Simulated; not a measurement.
# Al (210): what the settings of a slab run do, part 2 of 2

Aim: change the settings of a slab run of Al (210), some on purpose to poor values, and see what happens to convergence, surface energy and work function.

DFT PBEsol, scalar-relativistic, plane waves, PAW.

**9. Try: field of 4.0 V/Å along c**

The input, input.yaml:

```yaml
crystal:
  lattice:
    - [4.0155561815, 0.0, 0.0]
    - [-2.0077780908, 4.4895282947, 0.0]
    - [0.0, 0.0, 25.7748679073]
  atoms:
    - { symbol: Al, position: [0.7, 0.4, 0.2909811227] }
    - { symbol: Al, position: [0.4, 0.8, 0.3258176022] }
    - { symbol: Al, position: [0.1, 0.2, 0.3606540818] }
    - { symbol: Al, position: [0.8, 0.6, 0.3954905613] }
    - { symbol: Al, position: [0.5, 0.0, 0.4303270409] }
    - { symbol: Al, position: [0.2, 0.4, 0.4651635204] }
    - { symbol: Al, position: [0.9, 0.8, 0.5] }
    - { symbol: Al, position: [0.6, 0.2, 0.5348364796] }
    - { symbol: Al, position: [0.3, 0.6, 0.5696729591] }
    - { symbol: Al, position: [0.0, 0.0, 0.6045094387] }
    - { symbol: Al, position: [0.7, 0.4, 0.6393459182] }
    - { symbol: Al, position: [0.4, 0.8, 0.6741823978] }
    - { symbol: Al, position: [0.1, 0.2, 0.7090188773] }
basis:
  ecutwfc: 420
kpoints:
  mp_grid: { grid: [10, 8, 1] }
hamiltonian:
  xc: pbesol
scf:
  occupations: { method: gaussian, width: 0.1 }
  max_iter: 50
output:
  forces: true
  stress: true
  eigenvalues: true
efield:
  axis: 3
  dipole_correction: true
  ramp_width: 0.04
  amplitude: 4.0
```

Command:

```console
dft run input.yaml --threads 1 --pin off --max-ram 2560MiB --backend cpu --events-out ev --progress --plain --runs-dir out
```

Output, shortened:

```text
Warning: crystal.symmetry: narrowed to the stabiliser of the k-point mesh — unitary ops 2 → 1; excluded 1 operation that carries a point of the 10×8×1 mesh (shift [0, 0, 0]) off the mesh (the run samples exactly the mesh kpoints.mp_grid names, as under crystal.symmetry.detect: false, and [...]
Warning: RAYON_NUM_THREADS=1 ignored (pool sized by the plan → 1); use --threads N
[...]
Pseudopotentials: kind: paw
Pseudopotential: Al, paw, valence charge 3, recommended cutoff 420 eV (normal), Al.paw
Functional definition: PBEsol
[...]
Crystal: 13 atoms, lattice volume = 464.668 Å³
Basis set: ecut = 420 eV, 9103 PW (Γ), exchange–correlation on 54×72×360 points (8 copies of the dense FFT grid, shifted against one another)
Bands: 33, of which v1, the nominal top of the filled ones, is band 20 counted from 1 (19 counted from 0)
Symmetry: 1 space group operations
k-points: 42 of 80 (time reversal used)
[...]
SCF iter   1: F=—  HF=-6833.479543 eV  |F-HF|=—  |Δ(HF+E_count)|=         —  Δρ=2.62e-2  dr2=8.87e1  ethr=3.10e-3  p=5.717 e·Å  D=2.23e0 V/Å  ΔV_dip=-57.38 eV  dr2_dipole=1.18e1  V_vac-E_F(+/−)=28.80/4.16 eV  ⟨swp⟩=13.5  Hψ=12663  notcnv=0  defer=6
[...]
WARN: efield: at this solve's end the planar-averaged density reaches 4.58e-3 e/Å³ inside the ramp window [0.9412, 0.1704] (bound 1e-5 e/Å³); the window's nearer edge stands 3.11 Å from this solve's nearest atom along the axis. Its free energy, forces, stress, dipole, levels and responses [...]
Free energy (F): -6827.295644 eV
[...]
E sigma→0 (E₀):  -6827.277079 eV
Entropy (-TS):   -0.037131 eV (-2.856 meV/atom)
Fermi energy:    0.506079 eV
Dipole field:    D = 2.149335 V/Å  (p = 5.519318 e·Å, saw-weighted, corrected)
Work function:   not extracted (applied field tilts the vacuum); planar V_es + V_field profile in the machine report
Levels:          The Fermi level and band energies are counted from a zero that moves with the ramp; work functions are not
Vacuum region:   at the solve's end the planar-averaged density reaches 4.58e-3 e/Å³ inside the ramp window [0.9412, 0.1704] (bound 1e-5 e/Å³)
[...]
--- Forces (eV/Å), atoms counted from 1 ---
  atom   1  Al    -0.00373704    -0.08650269    -0.05840519
  atom   2  Al    -0.00299744     0.13016347    -0.25574214
  atom   3  Al    -0.00335839    -0.05152783    -0.10734154
  atom   4  Al     0.01256484     0.05961074    -0.08070946
  atom   5  Al    -0.00190481    -0.06929038     0.02208972
  atom   6  Al    -0.00939642    -0.02424332    -0.04478530
  atom   7  Al    -0.00344386    -0.00717073    -0.02485596
  atom   8  Al     0.01175272     0.08768062    -0.01162565
[...]
--- Stress (GPa, compression-positive) ---
        2.443263       0.042827       0.018639
        0.042827       2.283950       0.030267
        0.018639       0.030267       3.382517
  P = ⅓ Tr σ = 2.7032 GPa (27.032 kbar)
--- Band table (eV; the first three rows and the last of 42) ---
[...]
```

Run time: 56 s. Hardware: 1 thread of AMD EPYC 9R45 (Zen 5), shared host; peak memory 0.85 GiB.

**10. Try: functional PBE**

Edit input.yaml of step 9 so:

```diff
@@ -24,6 +24,5 @@
 hamiltonian:
-  xc: pbesol
+  xc: pbe
 scf:
   occupations: { method: gaussian, width: 0.1 }
-  max_iter: 50
 output:
@@ -36,2 +35 @@
   ramp_width: 0.04
-  amplitude: 4.0
```

Command:

```console
dft run input.yaml --threads 1 --pin off --max-ram 2560MiB --backend cpu --events-out ev --progress --plain --runs-dir out
```

Output, shortened:

```text
[...]
SCF converged after 6 iterations
Free energy (F): -6985.147615 eV
[...]
E sigma→0 (E₀):  -6985.128552 eV
Entropy (-TS):   -0.038124 eV (-2.933 meV/atom)
Fermi energy:    1.439119 eV
Dipole field:    D = -0.000006 V/Å  (p = -0.000016 e·Å, saw-weighted, corrected)
Work function:   Φ+ = 4.2073 eV   Φ− = 4.2072 eV
Levels:          The Fermi level and band energies are counted from a zero that moves with the ramp; work functions are not
[...]
--- Forces (eV/Å), atoms counted from 1 ---
  atom   1  Al    -0.00451831    -0.04401176     0.22012997
  atom   2  Al    -0.00071578     0.09109295    -0.34138908
  atom   3  Al    -0.00248178    -0.03066062    -0.09036462
  atom   4  Al     0.01150177     0.02113511    -0.05130176
  atom   5  Al     0.00119339    -0.01954552    -0.01571656
  atom   6  Al    -0.01080965    -0.06581561    -0.04519807
  atom   7  Al     0.00000075    -0.00000289     0.00000684
  atom   8  Al     0.01080981     0.06582004     0.04520845
[...]
--- Stress (GPa, compression-positive) ---
       -0.343743       0.046640       0.008963
        0.046640      -0.564847      -0.016898
        0.008963      -0.016898       0.604945
  P = ⅓ Tr σ = -0.1012 GPa (-1.012 kbar)
--- Band table (eV; the first three rows and the last of 42) ---
[...]
```

It took 23 s on 1 thread of AMD EPYC 9R45 (Zen 5), shared host; peak memory 0.86 GiB.

From the log: work function 4.21 eV.

**11. What each setting did**

This closing draws on all 2 parts.

| change | outcome | SCF cycles | time | ΔE (meV/atom) | Δγ (J/m²) | Δφ, top face (eV) | largest force (eV/Å) |
| --- | --- | --- | --- | --- | --- | --- | --- |
| base run | converged | 6 | 33 s | 0 | 0 | 0 | 0.327 |
| field of 1.5 V/Å along c | converged with warnings | 10 | 46 s | -118.1 |  |  | 0.308 |
| dipole correction along a | refused | 0 | 0.44 s |  |  |  |  |
| occupations fermi-dirac 0.025 eV | converged | 6 | 24 s | +0.1 | +0.001 | 0.00 | 0.329 |
| occupations cold 0.2 eV | converged | 6 | 24 s | -0.1 | -0.001 | 0.00 | 0.315 |
| field of 0.1 V/Å along c | converged | 8 | 37 s | -0.5 |  |  | 0.328 |
| k mesh 1×8×1 | converged | 9 | 3.5 s | +1077.5 | +6.224 | +0.10 | 0.651 |
| occupations methfessel-paxton 0.2 eV | converged | 6 | 23 s | -0.2 | -0.001 | 0.00 | 0.323 |
| field of 4.0 V/Å along c | converged with warnings | 11 | 56 s | -840.8 |  |  | 0.494 |
| functional PBE | converged | 6 | 23 s |  |  | -0.03 | 0.353 |

Changes count from the base run, and γ keeps the base's bulk energy; total energies of different functionals are not compared. No result came from: dipole correction along a. The surface energy moves most with k mesh 1×8×1 (+6.224 J/m²). The work function is most disturbed by k mesh 1×8×1 (+0.10 eV). A run that converges on a poor setting still gives a wrong number; convergence of the SCF says nothing on that.
